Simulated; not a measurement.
# Ti2RuO6: properties of a relaxed candidate, part 4 of 4

Aim: for this structure of Ti2RuO6, see whether it has a gap, which orbitals make up the states near it and how charge is shared, tighten the relaxation and compute its phonons.

DFT PBE, scalar-relativistic, plane waves, PAW. The steps go on from the part before.

### 5 Phonons at the zone centre

input.yaml

```yaml
crystal:
  lattice:
    - [7.2018830068, -1.4874467591, 0.0029345258]
    - [7.2018830068, 1.4874467591, 0.0029345258]
    - [-0.157584207, 0.0, 4.7820739536]
  atoms:
    - { symbol: Ti, position: [0.341194842, 0.341194842, 0.9864462014] }
    - { symbol: Ti, position: [0.658805158, 0.658805158, 0.0135537986] }
    - { symbol: Ru, position: [0.0, 0.0, 0.5], spin: 1.05 }
    - { symbol: O, position: [0.4369484296, 0.4369484296, 0.6970012342], spin: 0.13 }
    - { symbol: O, position: [0.7771449218, 0.7771449218, 0.8031237758] }
    - { symbol: O, position: [0.0993801987, 0.0993801987, 0.8011760763] }
    - { symbol: O, position: [0.9006198013, 0.9006198013, 0.1988239237] }
    - { symbol: O, position: [0.2228550782, 0.2228550782, 0.1968762242] }
    - { symbol: O, position: [0.5630515704, 0.5630515704, 0.3029987658], spin: 0.13 }
basis:
  ecutwfc: 420
kpoints:
  mp_grid: { grid: [12, 12, 8] }
hamiltonian:
  xc: pbe
scf:
  occupations: { method: gaussian, width: 0.2 }
output:
  eigenvalues: true
  populations: true
magnetization:
  spin_polarized: true
phonons:
  method: dfpt
  eigenvectors: true
```

Started as:

```console
dft run input.yaml --threads 4 --pin off --max-ram 8192MiB --backend cpu --events-out ev --progress --plain --runs-dir out
```

What it wrote:

```text
Warning: RAYON_NUM_THREADS=4 ignored (pool sized by the plan → 4); use --threads N
zone centre: on kpoints.mp_grid the ground state, and the responses unless they are solved on pairs of k-points, stand on 320 of the mesh's 1152 k-points, reduced under 2 symmetry operations, with k and −k counted as one. Each operation leaves every solved displacement unchanged or reverses it
Engine: dft, x86_64-unknown-linux-gnu
Pseudopotentials: kind: paw
Pseudopotential: Ti, paw, valence charge 12, recommended cutoff 420 eV (normal), Ti.paw
Pseudopotential: Ru, paw, valence charge 16, recommended cutoff 420 eV (normal), Ru.paw
Pseudopotential: O, paw, valence charge 6, recommended cutoff 420 eV (normal), O.paw
Functional definition: PBE
  parameter kappa = 0.804
  parameter beta = 0.06672455060314922
  exchange = pbe_x(kappa = kappa, mu = beta*pi^2/3)
  correlation = pbe_c(beta = beta)
Crystal: 9 atoms, lattice volume = 102.457 Å³
Basis set: ecut = 420 eV, 1991 PW (Γ), exchange–correlation on 100×100×64 points (8 copies of the dense FFT grid, shifted against one another)
Bands: 48, of which v1, the nominal top of the filled ones, is band 38 counted from 1 (37 counted from 0)
Symmetry: 4 space group operations
Space group: C2/m (ITA 12), of the structure as read, at distance tolerance 4.7e-5 Å
Magnetic group: BNS 12.58 (UNI 65), of the structure as read, at distance tolerance 4.7e-5 Å
k-points: 320 of 1152
Non-local potential: Ti, projectors of the file, l = 0: 3, l = 1: 2, l = 2: 3, l = 3: 1
Non-local potential: Ru, projectors of the file, l = 0: 3, l = 1: 2, l = 2: 2, l = 3: 1
Non-local potential: O, projectors of the file, l = 0: 2, l = 1: 2, l = 2: 1
PAW form: soft (Blöchl's): semilocal exchange-correlation on the pseudo side does not see the compensation charge
PAW one-centre angular grid: Ti, 590 points (default); XC on 64 Gauss nodes
PAW one-centre angular grid: Ru, 590 points (default); XC on 64 Gauss nodes
PAW one-centre angular grid: O, 110 points (default); XC on 64 Gauss nodes
Initial density: superposition of atomic densities (chi_scale 0.1, normalization cell, long waves kept (reshape's long-wave potential 0.15 eV rms))
Starting moments: Σ|m| = 1.31 μB on 3 of 9 sites
Initial wavefunctions: pseudopotential atomic-orbital guess
Functional: x = pbe(κ = 0.804, μ = 0.2195149727645171), c = pbe(β = 0.06672455060314922)
SCF 1 converged in 15 iterations: F = -14288.314136 eV  dr2 = 9.51e-9
a single point of the input's cell can leave the moments in the input for a lower state (scf.lower_state_search): this run first made a single point of its cell. This run's own SCFs start from the density of the state that the single point found, with the moments in the input. The single point stayed on the moments in the input.
k-points: 320 of 1152 (irreducible under 2 space group operations, time reversal used)
Initial density: read from a saved state, or passed on in memory by an earlier SCF of this step, an earlier step, the calling program or the single point that the run made first
Stability of the state it starts from, as read at its close in the collinear treatment: not read negative (Ritz values of 1 − χ₀K, real part plus size of imaginary part, from 0.93 to 1.1, by its mixing steps under the symmetry group of the SCF that read it); its run was given moments
Starting moments: Σ|m| = 1.31 μB on 3 of 9 sites; this step starts from the density that it was given
iter 1 solved again at ethr=1.00e-7 eV; its pass at ethr=3.10e-3 eV (dr2=7.60e-5 eV) is discarded
SCF iter   1: F=—  HF=-14288.314250 eV  |F-HF|=—  |Δ(HF+E_count)|=         —  Δρ=1.14e-6 (↑1.09e-6 ↓1.14e-6)  dr2=1.06e-8  dr2_m=1.01e-10  M=1.708 μB ∫|m|=1.730 μB  β_m=0.65  ethr=1.00e-7  ⟨swp⟩=4.0  Hψ=205615  notcnv=0
eigensolver tolerance schedule: the retry pair's looser diagonalisation over-reported the residual by 7187.91 of it (diagonalisation noise at 0.30 of the residual, at the tolerance the schedule requests for it); recorded, not acted on — ethr = c·dr2/N_el stays at c = 1.0e-1
preconditioner: auto → Kerker (q_TF=auto, 2.316 Å⁻¹)  [metal: Δε(μ)=0.002 eV  Ē_g=9.558 eV  σ=0.200 eV  W_gap=0.01  n_scr=18 (ndim 8)  ℏωp=26.5 eV  f_vac=0.095  D(μ)=3.33/eV (n_scr^D=18)]
spin=Collinear: Kerker preconditioning applied to the charge; magnetization (m = ρ↑ − ρ↓) channel mixes plain (no charge-response kernel on spin).
SCF iter   2: F=—  HF=-14288.314136 eV  |F-HF|=—  |Δ(HF+E_count)|=   1.14e-4  Δρ=9.39e-7 (↑8.86e-7 ↓9.39e-7)  dr2=4.70e-9  dr2_m=3.58e-11  M=1.708 μB ∫|m|=1.730 μB  β_m=0.50  ethr=1.39e-11  ⟨swp⟩=3.1  Hψ=73619  notcnv=0
SCF iter   3: F=—  HF=-14288.314136 eV  |F-HF|=—  |Δ(HF+E_count)|=  2.00e-10  Δρ=4.98e-7 (↑4.55e-7 ↓4.98e-7)  dr2=3.00e-9  dr2_m=1.85e-11  M=1.708 μB ∫|m|=1.730 μB  β_m=0.59  ethr=6.18e-12  ⟨swp⟩=2.0  Hψ=40326  notcnv=0
SCF iter   4: F=—  HF=-14288.314136 eV  |F-HF|=—  |Δ(HF+E_count)|=  1.16e-10  Δρ=2.92e-7 (↑2.62e-7 ↓2.92e-7)  dr2=6.94e-10  dr2_m=2.87e-12  M=1.708 μB ∫|m|=1.730 μB  β_m=0.57  ethr=3.95e-12  ⟨swp⟩=2.0  Hψ=38705  notcnv=0
SCF iter   5: F=—  HF=-14288.314136 eV  |F-HF|=—  |Δ(HF+E_count)|=  5.28e-11  Δρ=2.15e-7 (↑2.15e-7 ↓2.15e-7)  dr2=1.74e-10  dr2_m=1.92e-12  M=1.708 μB ∫|m|=1.730 μB  β_m=0.74  ethr=1.00e-12  ⟨swp⟩=2.0  Hψ=43929  notcnv=0
SCF iter   6: F=—  HF=-14288.314136 eV  |F-HF|=—  |Δ(HF+E_count)|=  5.46e-12  Δρ=1.18e-7 (↑1.09e-7 ↓1.18e-7)  dr2=8.16e-11  dr2_m=1.42e-13  M=1.708 μB ∫|m|=1.730 μB  β_m=0.70  ethr=1.00e-12  ⟨swp⟩=1.3  Hψ=31130  notcnv=0
SCF iter   7: F=—  HF=-14288.314136 eV  |F-HF|=—  |Δ(HF+E_count)|=  1.82e-12  Δρ=4.62e-8 (↑3.59e-8 ↓4.62e-8)  dr2=1.15e-11  dr2_m=1.75e-13  M=1.708 μB ∫|m|=1.730 μB  β_m=0.85  ethr=1.00e-12  ⟨swp⟩=1.0  Hψ=30720  notcnv=0
SCF iter   8: F=-14288.314136 eV  HF=-14288.314136 eV  |F-HF|=1.82e-12  |Δ(HF+E_count)|=  1.82e-12  Δρ=3.51e-8 (↑2.45e-8 ↓3.51e-8)  dr2=6.13e-12  dr2_m=9.08e-14  M=1.708 μB ∫|m|=1.730 μB  ethr=1.00e-12  ⟨swp⟩=4.0  Hψ=125371  notcnv=0
SCF 2 converged in 8 iterations: F = -14288.314136 eV  dr2 = 6.13e-12
DFPT response loops at Γ: preconditioner auto → Kerker (q_TF=auto, 2.596 Å⁻¹) (partly filled bands, converged f_vac=0.095); β = 1.00, the filter's whole step (`scf.mixing.beta` (0.30) is not read by the response loops under this deck's `scf.mixing.preconditioner`; to damp them name `kerker` or `kerker_dos`, under which they read `scf.mixing.beta`, and type it under 1.00, their step now; both keys bind the ground state too); Broyden in place of MSR1
the response loops of the zone centre start from zero, take more passes and end by a threshold: the memory limit or budget leaves too little room for the subspace of the ground state's own states beside the solves, or none could be made (phonons.method)
```

Run time: 52 min. Hardware: 4 threads of Intel Xeon at 2.70GHz, shared host.

It was stopped at the time limit.

### 6 What came out

The summary covers parts 1 to 4.

| quantity | value |
| --- | --- |
| gap | none (metal) |
| states at the Fermi level | 4.55 per eV per cell |
| Bader charges | Ti +2.23, Ru +1.82, O -1.10 to -0.97 e |

It comes out metallic. Of the projected weight within 0.25 eV of the Fermi level, the largest part is Ru 4d (65 %) and O 2p (25 %). Bader charges reach 2.2 e, so charge transfer in this metal is strong. Other magnetic orders were not searched.
